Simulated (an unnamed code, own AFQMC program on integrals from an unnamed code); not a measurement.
# The oxygen atom (triplet): AFQMC on the coupled-cluster ladder, def2-TZVPP

Aim: compute the oxygen atom (triplet) with auxiliary-field quantum Monte Carlo on the same integrals as coupled cluster, and set the energies side by side.

Computed with the unnamed code, Gaussian basis, and an in-house AFQMC program on its integrals; all values are calculated. Level: def2-TZVPP, frozen cores.

Plan: Full CI; PBE (unrestricted); r2SCAN (unrestricted); PBE0 (unrestricted); B3LYP (unrestricted); wB97M-V (unrestricted); B2PLYP (unrestricted); CCSD(T) on UHF; Full CI; Full CI (quintet); CCSDT(Q) on UHF; CCSDTQ on UHF; Phaseless AFQMC, CISD trial on UHF; Phaseless AFQMC, single-determinant trial on UHF; Free-projection AFQMC, CISD trial on UHF.

## Step 1: The atom

A free atom, in its lowest state of this spin that the program finds.

1 atom, charge 0, spin multiplicity 3.

## Step 2: Full CI

in.yaml

```yaml
crystal:
  periodic: [false, false, false]
  atoms:
    - {symbol: O, position_ang: [0.000000, 0.000000, 0.000000]}
basis:
  gaussian: {orbitals: def2-TZVPP}
magnetization: {spin_polarized: false, initial_magnetization: 2}
correlation: {method: fci, electrons: outside_noble_gas}
```

Run with:

```
> dft run in.yaml --threads 1 --pin off --events-out ev --progress --plain --max-ram 24576MiB --backend cuda --devices 0, --max-vram 18GiB
```

Log:

```text
Functional definition: HF
  name "HF"
  cite "Fock, Z. Phys. 61, 126 (1930) doi:10.1007/BF01340294"
  parent pbe
  exchange = exact_x
  correlation = 0
288 factors; integrals over basis functions are off by at most 3.6e-8 eV
mean field evaluation 1: about -2035.2404 eV, gradient 9.8e0 eV
mean field evaluation 2: about -2035.2404 eV, gradient 9.8e0 eV
mean field evaluation 4: about -2035.6646 eV, gradient 9.3e-1 eV
mean field evaluation 8: about -2035.6665 eV, gradient 1.1e-4 eV
mean field evaluation 16: about -2035.6665 eV, gradient 3.2e-7 eV
mean field -2035.66651855 eV, -74.8093647326 hartree, gradient 1.1e-6 eV, S^2 2.000000; 3 other end points of the search recorded, 0 dependent functions left out
mean field evaluation 32: about -2035.5238 eV, gradient 8.7e0 eV
1 core orbitals not correlated: weight in the atoms' cores, before any rotation towards them, 1.000 or more for the frozen orbitals, at most 0.000 for the correlated occupied ones
reference -2035.66651855 eV, -74.8093647326 hartree; 4, 2 occupied and 26, 28 virtual orbitals, 288 factors
state -2040.22797523 eV, -74.9769951737 hartree
Total energy: -2040.22797523 eV, -74.9769951737 hartree
```

Wall time 30 s (1 × NVIDIA H100 80GB HBM3 with 1 thread of AMD EPYC 7R13 (Zen 3), shared host).

From the report: 2,060,400 determinants, symmetry B3g.

## Step 3: PBE (unrestricted)

in.yaml

```yaml
crystal:
  periodic: [false, false, false]
  atoms:
    - {symbol: O, position_ang: [0.000000, 0.000000, 0.000000]}
basis:
  gaussian: {orbitals: def2-TZVPP}
magnetization: {spin_polarized: true, initial_magnetization: 2}
hamiltonian: {xc: {name: PBE}}
output: {orbitals: {seedname: orbitals}}
```

Run with:

```
> dft run in.yaml --threads 1 --pin off --events-out ev --progress --plain --max-ram 8192MiB --backend cpu
```

Log:

```text
Functional definition: PBE
  name "PBE"
  cite "Perdew, Burke & Ernzerhof, Phys. Rev. Lett. 77, 3865 (1996) doi:10.1103/PhysRevLett.77.3865"
  parent pbe
  parameter kappa = 0.804
  parameter beta = 0.06672455060314922
  exchange = pbe_x(kappa = kappa, mu = beta*pi^2/3)
  correlation = pbe_c(beta = beta)
151 factors; their error is unknown
mean field evaluation 1: about -2040.8264 eV, gradient 1.0e1 eV
mean field evaluation 2: about -2040.8355 eV, gradient 9.2e0 eV
mean field evaluation 4: about -2041.1190 eV, gradient 2.6e-2 eV
mean field evaluation 8: about -2041.1171 eV, gradient 7.3e-4 eV
mean field evaluation 16: about -2041.1171 eV, gradient 2.7e-5 eV
mean field evaluation 32: about -2041.1171 eV, gradient 1.8e-5 eV
mean field -2041.11713282 eV, -75.0096711124 hartree, gradient 5.6e-5 eV, S^2 2.002783; 2 other end points of the search recorded, 0 dependent functions left out
reference -2041.11714629 eV, -75.0096716071 hartree; 5, 3 occupied and 26, 28 virtual orbitals, 151 factors
Total energy: -2041.11714629 eV, -75.0096716071 hartree
```

It took 0.39 s on 1 thread of AMD EPYC 7R13 (Zen 3), shared host.

From the report: ⟨S²⟩ of the determinant 2.003 (pure triplet: 2.00).

## Step 4: r2SCAN (unrestricted)

in.yaml, as its differences from that of step 3:

```diff
@@ -7,3 +7,2 @@
 magnetization: {spin_polarized: true, initial_magnetization: 2}
-hamiltonian: {xc: {name: PBE}}
-output: {orbitals: {seedname: orbitals}}
+hamiltonian: {xc: {name: r2SCAN}}
```

Same command.

Log:

```text
Functional definition: r2SCAN
  name "r2SCAN"
  cite "Furness, Kaplan, Ning, Perdew & Sun, J. Phys. Chem. Lett. 11, 8208 (2020) doi:10.1021/acs.jpclett.0c02405"
  cite "Furness, Kaplan, Ning, Perdew & Sun, J. Phys. Chem. Lett. 11, 9248 (2020) doi:10.1021/acs.jpclett.0c03077"
  parent r2scan
  parameter k0 = 0.174
  parameter k1 = 0.065
  parameter a1 = 4.9479
  exchange = r2scan_x(k0 = k0, k1 = k1, a1 = a1)
  correlation = r2scan_c
151 factors; their error is unknown
mean field evaluation 1: about -2042.2102 eV, gradient 9.5e0 eV
mean field evaluation 2: about -2042.3302 eV, gradient 6.1e0 eV
mean field evaluation 4: about -2042.4487 eV, gradient 4.1e-2 eV
mean field evaluation 8: about -2042.4490 eV, gradient 2.2e-3 eV
mean field -2042.44895902 eV, -75.0586148225 hartree, gradient 1.7e-5 eV, S^2 2.004911; 0 other end points of the search recorded, 0 dependent functions left out
reference -2042.44896234 eV, -75.0586149444 hartree; 5, 3 occupied and 26, 28 virtual orbitals, 151 factors
Total energy: -2042.44896234 eV, -75.0586149444 hartree
```

Run time: 0.46 s. Hardware: 1 thread of AMD EPYC 7R13 (Zen 3), shared host.

From the report: ⟨S²⟩ of the determinant 2.005 (pure triplet: 2.00).

## Step 5: PBE0 (unrestricted)

in.yaml, as its differences from that of step 4:

```diff
@@ -7,2 +7,3 @@
 magnetization: {spin_polarized: true, initial_magnetization: 2}
-hamiltonian: {xc: {name: r2SCAN}}
+hamiltonian: {xc: {name: PBE0}}
+output: {orbitals: {seedname: orbitals}}
```

Launched as before.

Log:

```text
Functional definition: PBE0
  name "PBE0"
  cite "Adamo & Barone, J. Chem. Phys. 110, 6158 (1999) doi:10.1063/1.478522"
  cite "Perdew, Burke & Ernzerhof, Phys. Rev. Lett. 77, 3865 (1996) doi:10.1103/PhysRevLett.77.3865"
  parent pbe
  parameter a = 0.25
  parameter kappa = 0.804
  parameter beta = 0.06672455060314922
  exchange = (1 - a)*pbe_x(kappa = kappa, mu = beta*pi^2/3) + a*exact_x
  correlation = pbe_c(beta = beta)
151 factors; their error is unknown
mean field evaluation 1: about -2041.2003 eV, gradient 7.6e0 eV
mean field evaluation 2: about -2041.3119 eV, gradient 3.6e0 eV
mean field evaluation 4: about -2041.3541 eV, gradient 5.2e-2 eV
mean field evaluation 8: about -2041.3601 eV, gradient 1.8e-3 eV
mean field -2041.36010041 eV, -75.0186000065 hartree, gradient 1.5e-5 eV, S^2 2.003486; 0 other end points of the search recorded, 0 dependent functions left out
reference -2041.36011009 eV, -75.0186003622 hartree; 5, 3 occupied and 26, 28 virtual orbitals, 151 factors
Total energy: -2041.36011009 eV, -75.0186003622 hartree
```

It took 0.28 s on 1 thread of AMD EPYC 7R13 (Zen 3), shared host.

From the report: ⟨S²⟩ of the determinant 2.003 (pure triplet: 2.00).

## Step 6: B3LYP (unrestricted)

in.yaml, as its differences from that of step 5:

```diff
@@ -7,3 +7,2 @@
 magnetization: {spin_polarized: true, initial_magnetization: 2}
-hamiltonian: {xc: {name: PBE0}}
-output: {orbitals: {seedname: orbitals}}
+hamiltonian: {xc: {name: B3LYP}}
```

The command is unchanged.

Log:

```text
Functional definition: B3LYP
  name "B3LYP"
  cite "Stephens, Devlin, Chabalowski & Frisch, J. Phys. Chem. 98, 11623 (1994) doi:10.1021/j100096a001"
  cite "Becke, Phys. Rev. A 38, 3098 (1988) doi:10.1103/PhysRevA.38.3098"
  cite "Lee, Yang & Parr, Phys. Rev. B 37, 785 (1988) doi:10.1103/PhysRevB.37.785"
  cite "Vosko, Wilk & Nusair, Can. J. Phys. 58, 1200 (1980) doi:10.1139/p80-159"
  parameter a0 = 0.2
  parameter ax = 0.72
  parameter ac = 0.81
  exchange = (1 - a0 - ax)*slater_x + ax*b88_x + a0*exact_x
  correlation = (1 - ac)*vwn_rpa_c + ac*lyp_c
151 factors; their error is unknown
mean field evaluation 1: about -2043.2923 eV, gradient 8.1e0 eV
mean field evaluation 2: about -2043.3840 eV, gradient 5.2e0 eV
mean field evaluation 4: about -2043.4694 eV, gradient 4.3e-2 eV
mean field evaluation 8: about -2043.4736 eV, gradient 1.2e-3 eV
mean field -2043.47362820 eV, -75.0962707203 hartree, gradient 8.3e-6 eV, S^2 2.003434; 0 other end points of the search recorded, 0 dependent functions left out
reference -2043.47373854 eV, -75.0962747752 hartree; 5, 3 occupied and 26, 28 virtual orbitals, 151 factors
Total energy: -2043.47373854 eV, -75.0962747752 hartree
```

Wall time 0.21 s (1 thread of AMD EPYC 7R13 (Zen 3), shared host).

From the report: ⟨S²⟩ of the determinant 2.003 (pure triplet: 2.00).

## Step 7: wB97M-V (unrestricted)

in.yaml, as its differences from that of step 6:

```diff
@@ -7,2 +7,3 @@
 magnetization: {spin_polarized: true, initial_magnetization: 2}
-hamiltonian: {xc: {name: B3LYP}}
+hamiltonian: {xc: {name: wB97M-V}}
+output: {orbitals: {seedname: orbitals}}
```

Same command.

Log:

```text
Functional definition: wB97M-V
  name "wB97M-V"
  cite "Mardirossian & Head-Gordon, J. Chem. Phys. 144, 214110 (2016) doi:10.1063/1.4952647"
  cite "Becke, J. Chem. Phys. 107, 8554 (1997) doi:10.1063/1.475007"
  cite "Vydrov & Van Voorhis, J. Chem. Phys. 133, 244103 (2010) doi:10.1063/1.3521275"
  # Of w^i u^j: cxij and so on, Table III.
  parameter omega = 0.3/bohr
  parameter cx = 0.15
  parameter cx01 = 1.007
  parameter cx10 = 0.259
  parameter css00 = 0.443
  parameter css04 = -1.437
  parameter css10 = -4.535
  parameter css20 = -3.390
  parameter css43 = 4.278
  parameter cos00 = 1.000
  parameter cos10 = 1.358
  parameter cos20 = 2.924
  parameter cos21 = -8.812
  parameter cos60 = -1.390
  parameter cos61 = 9.142
  parameter b = 6.0
  parameter c = 0.01
  gx(w, u) = 1 - cx + cx01*u + cx10*w
  gss(w, u) = css00 + css04*u^4 + css10*w + css20*w^2 + css43*w^4*u^3
  gos(w, u) = cos00 + cos10*w + (cos20 + cos21*u)*w^2 + (cos60 + cos61*u)*w^6
  exchange = spin_sum(e_x_unif_sr(omega)*gx(b97_w, b97_u_x)) + cx*exact_x_sr(omega) + exact_x_lr(omega)
  correlation = spin_sum(e_c_pw_mod_same_spin*gss(b97_w, b97_u_same))
      + integral(e_c_pw_mod_opposite_spin*gos(b97_w_opposite, b97_u_opposite)) + vv10(b, c)
151 factors; their error is unknown
27 factors; integrals over basis functions are off by at most 2.2e-4 eV
mean field evaluation 1: about -2042.8635 eV, gradient 6.0e0 eV
mean field evaluation 2: about -2042.9421 eV, gradient 1.6e0 eV
mean field evaluation 4: about -2042.9508 eV, gradient 5.5e-2 eV
mean field evaluation 8: about -2042.9539 eV, gradient 2.4e-3 eV
mean field -2042.95388119 eV, -75.0771703700 hartree, gradient 4.5e-5 eV, S^2 2.003908; 0 other end points of the search recorded, 0 dependent functions left out
reference -2042.95389428 eV, -75.0771708509 hartree; 5, 3 occupied and 26, 28 virtual orbitals, 151 factors
Total energy: -2042.95389428 eV, -75.0771708509 hartree
```

Wall time 0.52 s (1 thread of AMD EPYC 7R13 (Zen 3), shared host).

From the report: ⟨S²⟩ of the determinant 2.004 (pure triplet: 2.00).

## Step 8: B2PLYP (unrestricted)

in.yaml, as its differences from that of step 7:

```diff
@@ -7,3 +7,3 @@
 magnetization: {spin_polarized: true, initial_magnetization: 2}
-hamiltonian: {xc: {name: wB97M-V}}
-output: {orbitals: {seedname: orbitals}}
+hamiltonian: {xc: {name: B2PLYP}}
+correlation: {electrons: outside_noble_gas}
```

Same command.

Log:

```text
Functional definition: B2PLYP
  name "B2PLYP"
  cite "Grimme, J. Chem. Phys. 124, 034108 (2006) doi:10.1063/1.2148954"
  cite "Becke, Phys. Rev. A 38, 3098 (1988) doi:10.1103/PhysRevA.38.3098"
  cite "Lee, Yang & Parr, Phys. Rev. B 37, 785 (1988) doi:10.1103/PhysRevB.37.785"
  parameter a = 0.53
  parameter c = 0.27
  exchange = (1 - a)*b88_x + a*exact_x
  correlation = (1 - c)*lyp_c + c*(mp2_os + mp2_ss)
200 factors; integrals over basis functions are off by at most 1.2e-4 eV
mean field evaluation 1: about -2040.9234 eV, gradient 6.6e0 eV
mean field evaluation 2: about -2040.9241 eV, gradient 6.6e0 eV
mean field evaluation 4: about -2041.0497 eV, gradient 4.7e-1 eV
mean field evaluation 8: about -2041.0508 eV, gradient 1.8e-3 eV
mean field evaluation 16: about -2041.0508 eV, gradient 1.2e-6 eV
mean field -2041.05079558 eV, -75.0072332636 hartree, gradient 1.2e-6 eV, S^2 2.004916; 0 other end points of the search recorded, 0 dependent functions left out
1 core orbitals not correlated: weight in the atoms' cores, before any rotation towards them, 1.000 or more for the frozen orbitals, at most 0.000 for the correlated occupied ones
reference -2041.05086359 eV, -75.0072357631 hartree; 4, 2 occupied and 26, 28 virtual orbitals, 200 factors
second order -4.50190228 eV of doubles, -0.00000000 eV of singles
Total energy: -2042.26637721 eV, -75.0519050645 hartree
```

Run time: 0.27 s. Hardware: 1 thread of AMD EPYC 7R13 (Zen 3), shared host.

From the report: ⟨S²⟩ of the determinant 2.005 (pure triplet: 2.00).

## Step 9: CCSD(T) on UHF

in.yaml

```yaml
crystal:
  periodic: [false, false, false]
  atoms:
    - {symbol: O, position_ang: [0.000000, 0.000000, 0.000000]}
basis:
  gaussian: {orbitals: def2-TZVPP}
magnetization: {spin_polarized: true, initial_magnetization: 2}
correlation: {method: ccsd_t, electrons: outside_noble_gas, hamiltonian_folder: ham}
```

Run with:

```
> dft run in.yaml --threads 1 --pin off --events-out ev --progress --plain --max-ram 24576MiB --backend cuda --devices 0, --max-vram 18GiB
```

Log:

```text
Functional definition: HF
  name "HF"
  cite "Fock, Z. Phys. 61, 126 (1930) doi:10.1007/BF01340294"
  parent pbe
  exchange = exact_x
  correlation = 0
200 factors; integrals over basis functions are off by at most 1.2e-4 eV
mean field evaluation 1: about -2035.5219 eV, gradient 8.7e0 eV
mean field evaluation 2: about -2035.5238 eV, gradient 8.7e0 eV
mean field evaluation 4: about -2035.8305 eV, gradient 8.7e-1 eV
mean field evaluation 8: about -2035.8369 eV, gradient 9.3e-5 eV
mean field evaluation 16: about -2035.8357 eV, gradient 3.0e-1 eV
mean field evaluation 32: about -2035.8369 eV, gradient 2.5e-6 eV
mean field evaluation 64: about -2035.8002 eV, gradient 2.9e0 eV
mean field -2035.83687123 eV, -74.8156250780 hartree, gradient 1.9e-6 eV, S^2 2.008227; 4 other end points of the search recorded, 0 dependent functions left out
1 core orbitals not correlated: weight in the atoms' cores, before any rotation towards them, 1.000 or more for the frozen orbitals, at most 0.000 for the correlated occupied ones
reference -2035.83687123 eV, -74.8156250780 hartree; 4, 2 occupied and 26, 28 virtual orbitals, 200 factors
second order -3.85497284 eV of doubles, -0.00000000 eV of singles
cycle   1  -4.20761347 eV  change   -3.5e-1 eV  update   2.7e-2
cycle   2  -4.30135733 eV  change   -9.4e-2 eV  update   9.6e-3
cycle   3  -4.30648465 eV  change   -5.1e-3 eV  update   3.1e-3
cycle   4  -4.30617953 eV  change    3.1e-4 eV  update   1.1e-3
cycle   5  -4.30682075 eV  change   -6.4e-4 eV  update   3.4e-4
cycle   6  -4.30686204 eV  change   -4.1e-5 eV  update   8.8e-5
cycle   7  -4.30685433 eV  change    7.7e-6 eV  update   1.6e-5
cycle   8  -4.30685123 eV  change    3.1e-6 eV  update   3.5e-6
perturbative correction -0.07743079 eV, -0.0028455291 hartree
Total energy: -2040.22115325 eV, -74.9767444704 hartree
```

Wall time 5.5 s (1 × NVIDIA H100 80GB HBM3 with 1 thread of AMD EPYC 7R13 (Zen 3), shared host).

From the report: ⟨S²⟩ of the determinant 2.008 (pure triplet: 2.00); correlation -4.3843 eV; T1 0.006; largest double amplitude 0.04.

This run also writes the integrals to the folder ham.

## Step 10: Full CI

in.yaml

```yaml
hamiltonian:
  integrals:
    folder: ../ham
correlation: {method: fci}
```

Launched as before.

Log:

```text
Functional definition: HF
  name "HF"
  cite "Fock, Z. Phys. 61, 126 (1930) doi:10.1007/BF01340294"
  parent pbe
  exchange = exact_x
  correlation = 0
reference -2035.83687123 eV, -74.8156250780 hartree; 4, 2 occupied and 26, 28 virtual orbitals, 200 factors
state -2040.23137424 eV, -74.9771200849 hartree
Total energy: -2040.23137424 eV, -74.9771200849 hartree
```

Run time: 25 s. Hardware: 1 × NVIDIA H100 80GB HBM3 with 1 thread of AMD EPYC 7R13 (Zen 3), shared host.

From the report: 1,491,000 determinants.

## Step 11: Full CI (quintet)

in.yaml

```yaml
crystal:
  periodic: [false, false, false]
  atoms:
    - {symbol: O, position_ang: [0.000000, 0.000000, 0.000000]}
basis:
  gaussian: {orbitals: def2-TZVPP}
magnetization: {spin_polarized: false, initial_magnetization: 4}
correlation: {method: fci, electrons: outside_noble_gas}
```

The command is unchanged.

Log:

```text
Functional definition: HF
  name "HF"
  cite "Fock, Z. Phys. 61, 126 (1930) doi:10.1007/BF01340294"
  parent pbe
  exchange = exact_x
  correlation = 0
288 factors; integrals over basis functions are off by at most 3.6e-8 eV
mean field evaluation 1: about -2018.4634 eV, gradient 2.6e1 eV
mean field evaluation 2: about -2018.8200 eV, gradient 2.6e1 eV
mean field evaluation 4: about -2021.5853 eV, gradient 1.3e0 eV
mean field evaluation 8: about -2021.6014 eV, gradient 1.5e-3 eV
mean field evaluation 16: about -2021.7312 eV, gradient 2.6e0 eV
mean field evaluation 32: about -2020.1245 eV, gradient 1.8e0 eV
a density is far from that of the atoms, so the factors are made again for it
294 factors; integrals over basis functions are off by at most 3.6e-8 eV
mean field evaluation 64: about -2021.3515 eV, gradient 1.0e1 eV
mean field evaluation 96: about -2020.1245 eV, gradient 1.8e0 eV
mean field -2021.60135117 eV, -74.2924793648 hartree, gradient 2.6e-6 eV, S^2 6.000000; 6 other end points of the search recorded, 0 dependent functions left out
mean field evaluation 128: about -2021.6568 eV, gradient 7.5e-2 eV
1 core orbitals not correlated: weight in the atoms' cores, before any rotation towards them, 1.000 or more for the frozen orbitals, at most 0.000 for the correlated occupied ones
reference -2021.60135117 eV, -74.2924793648 hartree; 5, 1 occupied and 25, 29 virtual orbitals, 294 factors
state -2025.35648934 eV, -74.4304781474 hartree
Total energy: -2025.35648934 eV, -74.4304781474 hartree
```

It took 33 s on 1 × NVIDIA H100 80GB HBM3 with 1 thread of AMD EPYC 7R13 (Zen 3), shared host.

From the report: 536,356 determinants, symmetry Au.

## Step 12: CCSDT(Q) on UHF

in.yaml

```yaml
crystal:
  periodic: [false, false, false]
  atoms:
    - {symbol: O, position_ang: [0.000000, 0.000000, 0.000000]}
basis:
  gaussian: {orbitals: def2-TZVPP}
magnetization: {spin_polarized: true, initial_magnetization: 2}
correlation: {method: ccsdt_q, electrons: outside_noble_gas}
```

Same command.

Log:

```text
Functional definition: HF
  name "HF"
  cite "Fock, Z. Phys. 61, 126 (1930) doi:10.1007/BF01340294"
  parent pbe
  exchange = exact_x
  correlation = 0
288 factors; integrals over basis functions are off by at most 3.6e-8 eV
mean field evaluation 1: about -2035.5219 eV, gradient 8.7e0 eV
mean field evaluation 2: about -2035.5238 eV, gradient 8.7e0 eV
mean field evaluation 4: about -2035.8305 eV, gradient 8.7e-1 eV
mean field evaluation 8: about -2035.8369 eV, gradient 9.3e-5 eV
mean field evaluation 16: about -2035.8357 eV, gradient 3.0e-1 eV
mean field evaluation 32: about -2035.8369 eV, gradient 2.5e-6 eV
mean field evaluation 64: about -2035.8002 eV, gradient 2.9e0 eV
mean field -2035.83687159 eV, -74.8156250912 hartree, gradient 1.9e-6 eV, S^2 2.008227; 4 other end points of the search recorded, 0 dependent functions left out
1 core orbitals not correlated: weight in the atoms' cores, before any rotation towards them, 1.000 or more for the frozen orbitals, at most 0.000 for the correlated occupied ones
reference -2035.83687159 eV, -74.8156250912 hartree; 4, 2 occupied and 26, 28 virtual orbitals, 288 factors
second order -3.85499303 eV of doubles, -0.00000000 eV of singles
cycle   1  -4.20763055 eV  change   -3.5e-1 eV  update   3.2e-2
cycle   2  -4.38122626 eV  change   -1.7e-1 eV  update   1.2e-2
cycle   3  -4.39562593 eV  change   -1.4e-2 eV  update   4.5e-3
cycle   4  -4.38948419 eV  change    6.1e-3 eV  update   2.2e-3
cycle   5  -4.39267136 eV  change   -3.2e-3 eV  update   8.1e-4
cycle   6  -4.39257964 eV  change    9.2e-5 eV  update   2.6e-4
cycle   7  -4.39272319 eV  change   -1.4e-4 eV  update   7.3e-5
cycle   8  -4.39268646 eV  change    3.7e-5 eV  update   1.7e-5
cycle   9  -4.39267694 eV  change    9.5e-6 eV  update   4.8e-6
cycle  10  -4.39268412 eV  change   -7.2e-6 eV  update   1.3e-6
cycle  11  -4.39268363 eV  change    4.8e-7 eV  update   3.9e-7
cycle  12  -4.39268290 eV  change    7.3e-7 eV  update   1.3e-7
cycle  13  -4.39268278 eV  change    1.2e-7 eV  update   3.5e-8
perturbative correction -0.00181021 eV, -0.0000665239 hartree
Total energy: -2040.23136458 eV, -74.9771197297 hartree
```

Run time: 6 s. Hardware: 1 × NVIDIA H100 80GB HBM3 with 1 thread of AMD EPYC 7R13 (Zen 3), shared host.

From the report: ⟨S²⟩ of the determinant 2.008 (pure triplet: 2.00); correlation -4.3945 eV; T1 0.006; largest double amplitude 0.05.

[end of part 1 of 2]
